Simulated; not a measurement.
# NaGeH (singlet): correlated methods under varied settings at distance Ge1–Na2 = 2.892 Å

What do other methods and options give for NaGeH (singlet) at this geometry, and how long do they take?

Program: an electronic-structure code, Gaussian basis. Level of theory: the settings change from run to run. These are calculated values, not measurements.

38 further runs of the same task are left out: 23 for a known fault of the program, 14 that didn't finish, 1 set aside as unsound or not needed. Runs told in other sessions of the task aren't counted.

## Step 1: The system

The geometry derives from a PBE0/def2-TZVP stationary point (not a proven minimum). One bond is set to the value named and the two fragments are kept rigid. No spin-orbit coupling is included. The filled d shell of Ge may be among the frozen orbitals whatever the setting's name suggests.

3 atoms, charge 0, spin multiplicity 1.

Atoms are counted from 1 here; the program's logs count them from 0.

Bond lengths: Ge1–H3 1.609 Å.

## Step 2: HF/6-31G

in.yaml

```yaml
crystal:
  periodic: [false, false, false]
  atoms:
    - {symbol: Ge, position_ang: [0.000000, -0.026870, 0.688911]}
    - {symbol: Na, position_ang: [0.000000, 0.015653, -2.202807]}
    - {symbol: H, position_ang: [0.000000, 1.579397, 0.594781]}
basis:
  gaussian: {orbitals: 6-31G}
magnetization: {spin_polarized: false}
hamiltonian: {xc: hf}
output: {orbitals: {seedname: orbitals}}
```

The run is started by

```bash
$ dft run in.yaml --threads 1 --pin off --events-out ev --progress --plain --max-ram 2393MiB
```

Output:

```text
Functional definition: HF
  name "HF"
  cite "Fock, Z. Phys. 61, 126 (1930) doi:10.1007/BF01340294"
  parent pbe
  exchange = exact_x
  correlation = 0
414 factors; integrals over basis functions are off by at most 4.0e-4 eV
mean field evaluation 1: about -60882.5173 eV, gradient 4.3e0 eV
mean field evaluation 2: about -60882.5396 eV, gradient 4.4e0 eV
mean field evaluation 4: about -60882.6700 eV, gradient 3.9e-1 eV
mean field evaluation 8: about -60882.6717 eV, gradient 1.1e-3 eV
mean field evaluation 16: about -60882.0959 eV, gradient 1.7e0 eV
mean field evaluation 32: about -60872.2688 eV, gradient 9.8e0 eV
mean field -60882.67171467 eV, -2237.3969177569 hartree, gradient 1.7e-5 eV, S^2 0.000000; 0 other end points of the search recorded, 0 dependent functions left out
reference -60882.67171467 eV, -2237.3969177569 hartree; 22, 22 occupied and 22, 22 virtual orbitals, 414 factors
Total energy: -60882.67171467 eV, -2237.3969177569 hartree
```

Run time: 0.48 s. Hardware: 1 thread of INTEL XEON PLATINUM 8581C at 2.10GHz, shared host.

## Step 3: NEVPT2(6,5)/def2-mTZVP

Edit in.yaml of step 2 so:

```diff
@@ -7,5 +7,4 @@
 basis:
-  gaussian: {orbitals: 6-31G}
-magnetization: {spin_polarized: false}
-hamiltonian: {xc: hf}
-output: {orbitals: {seedname: orbitals}}
+  gaussian: {orbitals: def2-mTZVP}
+correlation: {method: sc_nevpt2, electrons: outside_noble_gas, active_space: {window: {electrons: 6, orbitals: 5}}}
+accuracy: high
```

Same command.

Output:

```text
Functional definition: HF
  name "HF"
  cite "Fock, Z. Phys. 61, 126 (1930) doi:10.1007/BF01340294"
  parent pbe
  exchange = exact_x
  correlation = 0
899 factors; integrals over basis functions are off by at most 4.6e-9 eV
mean field evaluation 1: about -60891.8070 eV, gradient 5.3e0 eV
mean field evaluation 2: about -60891.8978 eV, gradient 5.5e0 eV
mean field evaluation 4: about -60892.0795 eV, gradient 5.1e-1 eV
mean field evaluation 8: about -60892.0815 eV, gradient 6.6e-2 eV
mean field evaluation 16: about -60892.0816 eV, gradient 9.1e-9 eV
mean field -60892.08162217 eV, -2237.7427254794 hartree, gradient 1.5e-8 eV, S^2 0.000000; 0 other end points of the search recorded, 0 dependent functions left out; unrestricted orbitals would lower it
reference -60892.08162217 eV, -2237.7427254794 hartree; 22, 22 occupied and 31, 31 virtual orbitals, 899 factors
state -60892.92922967 eV, -2237.7738744806 hartree
state -60892.92922967 eV, -2237.7738744806 hartree; corrected -60894.23654340 eV, -2237.8219173739 hartree
state -60892.85786842 eV, -2237.7712520031 hartree
state -60892.85786842 eV, -2237.7712520031 hartree; corrected -60894.22218776 eV, -2237.8213898139 hartree
state -60892.92922967 eV, -2237.7738744806 hartree; corrected -60894.23654340 eV, -2237.8219173739 hartree
Total energy: -60894.23654340 eV, -2237.8219173739 hartree
```

Wall time 4.1 s (1 thread of INTEL XEON PLATINUM 8581C at 2.10GHz, shared host).

From the report: 100 determinants; active occupations 2.00, 1.97, 1.90, 0.10, 0.03.

## Step 4: CCSD(T)/x2c-TZVPPall

in.yaml

```yaml
crystal:
  periodic: [false, false, false]
  atoms:
    - {symbol: Ge, position_ang: [0.000000, -0.026870, 0.688911]}
    - {symbol: Na, position_ang: [0.000000, 0.015653, -2.202807]}
    - {symbol: H, position_ang: [0.000000, 1.579397, 0.594781]}
basis:
  gaussian: {orbitals: x2c-TZVPPall}
magnetization: {spin_polarized: false}
hamiltonian: {xc: {name: r2SCAN}}
correlation: {method: ccsd_t, electrons: outside_noble_gas}
scf: {lower_state_search: off}
```

The command is unchanged.

Output:

```text
Functional definition: r2SCAN
  name "r2SCAN"
  cite "Furness, Kaplan, Ning, Perdew & Sun, J. Phys. Chem. Lett. 11, 8208 (2020) doi:10.1021/acs.jpclett.0c02405"
  cite "Furness, Kaplan, Ning, Perdew & Sun, J. Phys. Chem. Lett. 11, 9248 (2020) doi:10.1021/acs.jpclett.0c03077"
  parent r2scan
  parameter k0 = 0.174
  parameter k1 = 0.065
  parameter a1 = 4.9479
  exchange = r2scan_x(k0 = k0, k1 = k1, a1 = a1)
  correlation = r2scan_c
these checks for a lower state are left out or cut short: stability, starts, cluster_reference, orbital_swaps, neighbouring_geometries, increment
688 factors; integrals over basis functions are off by at most 6.7e-4 eV
mean field evaluation 1: about -61545.4737 eV, gradient 1.7e1 eV
mean field evaluation 2: about -61545.4750 eV, gradient 1.7e1 eV
mean field evaluation 4: about -61546.3703 eV, gradient 1.2e1 eV
mean field evaluation 8: about -61546.8503 eV, gradient 7.4e-1 eV
mean field evaluation 16: about -61546.8529 eV, gradient 5.5e-4 eV
mean field -61546.85286973 eV, -2261.8051250073 hartree, gradient 4.8e-6 eV, S^2 0.000000; 0 other end points of the search recorded, 0 dependent functions left out
19 core orbitals not correlated: weight in the atoms' cores, before any rotation towards them, 0.999 or more for the frozen orbitals, at most 0.000 for the correlated occupied ones
reference -61488.87944491 eV, -2259.6746409409 hartree; 3, 3 occupied and 72, 72 virtual orbitals, 688 factors
second order -2.94706386 eV of doubles, -0.15654521 eV of singles
cycle   1  -3.45433277 eV  change   -3.6e-1 eV  update   6.6e-2
cycle   2  -3.61279487 eV  change   -1.6e-1 eV  update   3.1e-2
cycle   3  -3.64894135 eV  change   -3.6e-2 eV  update   1.6e-2
cycle   4  -3.65702607 eV  change   -8.1e-3 eV  update   9.3e-3
cycle   5  -3.65842927 eV  change   -1.4e-3 eV  update   4.9e-3
cycle   6  -3.65868719 eV  change   -2.6e-4 eV  update   2.4e-3
cycle   7  -3.65942191 eV  change   -7.3e-4 eV  update   7.8e-4
cycle   8  -3.65955822 eV  change   -1.4e-4 eV  update   2.8e-4
cycle   9  -3.65951731 eV  change    4.1e-5 eV  update   9.8e-5
cycle  10  -3.65949090 eV  change    2.6e-5 eV  update   3.2e-5
cycle  11  -3.65948971 eV  change    1.2e-6 eV  update   1.4e-5
cycle  12  -3.65949219 eV  change   -2.5e-6 eV  update   6.7e-6
perturbative correction -0.13629618 eV, -0.0050087924 hartree
Total energy: -61492.67523328 eV, -2259.8141335909 hartree
Relativity: scalar
Checks for a lower state left out: stability, starts, cluster_reference, orbital_swaps, neighbouring_geometries, increment
```

Run time: 2.4 s. Hardware: 1 thread of INTEL XEON PLATINUM 8581C at 2.10GHz, shared host.

From the report: correlation -3.7958 eV; T1 0.025; largest double amplitude 0.10. The orbitals are Kohn-Sham ones, so correlation energy and T1 don't compare with those on Hartree-Fock orbitals.

## Step 5: CASCI(4,7)/6-31G

in.yaml

```yaml
crystal:
  periodic: [false, false, false]
  atoms:
    - {symbol: Ge, position_ang: [0.000000, -0.026870, 0.688911]}
    - {symbol: Na, position_ang: [0.000000, 0.015653, -2.202807]}
    - {symbol: H, position_ang: [0.000000, 1.579397, 0.594781]}
basis:
  gaussian: {orbitals: 6-31G}
correlation: {active_space: {window: {electrons: 4, orbitals: 7}, fixed_orbitals: true}}
```

Same command.

Output:

```text
Functional definition: HF
  name "HF"
  cite "Fock, Z. Phys. 61, 126 (1930) doi:10.1007/BF01340294"
  parent pbe
  exchange = exact_x
  correlation = 0
414 factors; integrals over basis functions are off by at most 4.0e-4 eV
mean field evaluation 1: about -60882.5173 eV, gradient 4.3e0 eV
mean field evaluation 2: about -60882.5396 eV, gradient 4.4e0 eV
mean field evaluation 4: about -60882.6700 eV, gradient 3.9e-1 eV
mean field evaluation 8: about -60882.6717 eV, gradient 1.1e-3 eV
mean field evaluation 16: about -60881.1143 eV, gradient 4.1e-1 eV
mean field evaluation 32: about -60881.2412 eV, gradient 9.2e-1 eV
mean field -60882.67171467 eV, -2237.3969177569 hartree, gradient 8.5e-6 eV, S^2 0.000000; 6 other end points of the search recorded, 0 dependent functions left out
reference -60882.67171467 eV, -2237.3969177569 hartree; 22, 22 occupied and 22, 22 virtual orbitals, 414 factors
state -60882.90009812 eV, -2237.4053106940 hartree
Total energy: -60882.90009812 eV, -2237.4053106940 hartree
```

Wall time 0.76 s (1 thread of INTEL XEON PLATINUM 8581C at 2.10GHz, shared host).

From the report: 221 determinants; active occupations 1.99, 1.91, 0.06, 0.03, 0.00, 0.00, 0.00.

## Step 6: MP2 on UHF/6-31G

Edit in.yaml of step 5 so:

```diff
@@ -8,2 +8,4 @@
   gaussian: {orbitals: 6-31G}
-correlation: {active_space: {window: {electrons: 4, orbitals: 7}, fixed_orbitals: true}}
+magnetization: {spin_polarized: true, initial_magnetization: 0}
+correlation: {method: mp2, electrons: valence}
+accuracy: high
```

Same command.

Output:

```text
Functional definition: HF
  name "HF"
  cite "Fock, Z. Phys. 61, 126 (1930) doi:10.1007/BF01340294"
  parent pbe
  exchange = exact_x
  correlation = 0
730 factors; integrals over basis functions are off by at most 4.3e-9 eV
mean field evaluation 1: about -60882.5096 eV, gradient 3.1e0 eV
mean field evaluation 2: about -60882.5387 eV, gradient 3.1e0 eV
mean field evaluation 4: about -60882.6702 eV, gradient 2.7e-1 eV
mean field evaluation 8: about -60882.6719 eV, gradient 7.8e-7 eV
mean field evaluation 16: about -60882.7589 eV, gradient 5.5e-1 eV
mean field evaluation 32: about -60882.6953 eV, gradient 6.6e-2 eV
mean field evaluation 64: about -60882.8608 eV, gradient 4.6e-7 eV
mean field evaluation 96: about -60881.1205 eV, gradient 3.0e-8 eV
mean field evaluation 128: about -60876.8457 eV, gradient 1.2e1 eV
mean field evaluation 160: about -60882.8097 eV, gradient 1.6e0 eV
mean field evaluation 192: about -60882.9421 eV, gradient 7.2e-1 eV
mean field evaluation 224: about -60882.7321 eV, gradient 2.1e0 eV
mean field evaluation 256: about -60878.8810 eV, gradient 8.3e0 eV
mean field evaluation 288: about -60882.8608 eV, gradient 1.2e-8 eV
mean field -60882.97884609 eV, -2237.4082046287 hartree, gradient 3.2e-8 eV, S^2 0.825896; 21 other end points of the search recorded, 0 dependent functions left out
10 core orbitals not correlated: weight in the atoms' cores, before any rotation towards them, 1.000 or more for the frozen orbitals, at most 0.000 for the correlated occupied ones
reference -60882.97884609 eV, -2237.4082046287 hartree; 12, 12 occupied and 22, 22 virtual orbitals, 730 factors
second order -5.39250187 eV of doubles, -0.00000000 eV of singles
Total energy: -60888.37134797 eV, -2237.6063754173 hartree
```

Run time: 5.5 s. Hardware: 1 thread of INTEL XEON PLATINUM 8581C at 2.10GHz, shared host.

From the report: ⟨S²⟩ of the determinant 0.826 (pure singlet: 0.00). The determinant of MP2 (⟨S²⟩ 0.83) is far from a pure spin state, so its energy mixes those of several spin states; that is harmless only where they are near-degenerate.

[end of part 1 of 2]

Hardware used for the timed runs behind this: one thread of Intel Xeon Platinum 8581C. The machines were shared, and the program was a development build.
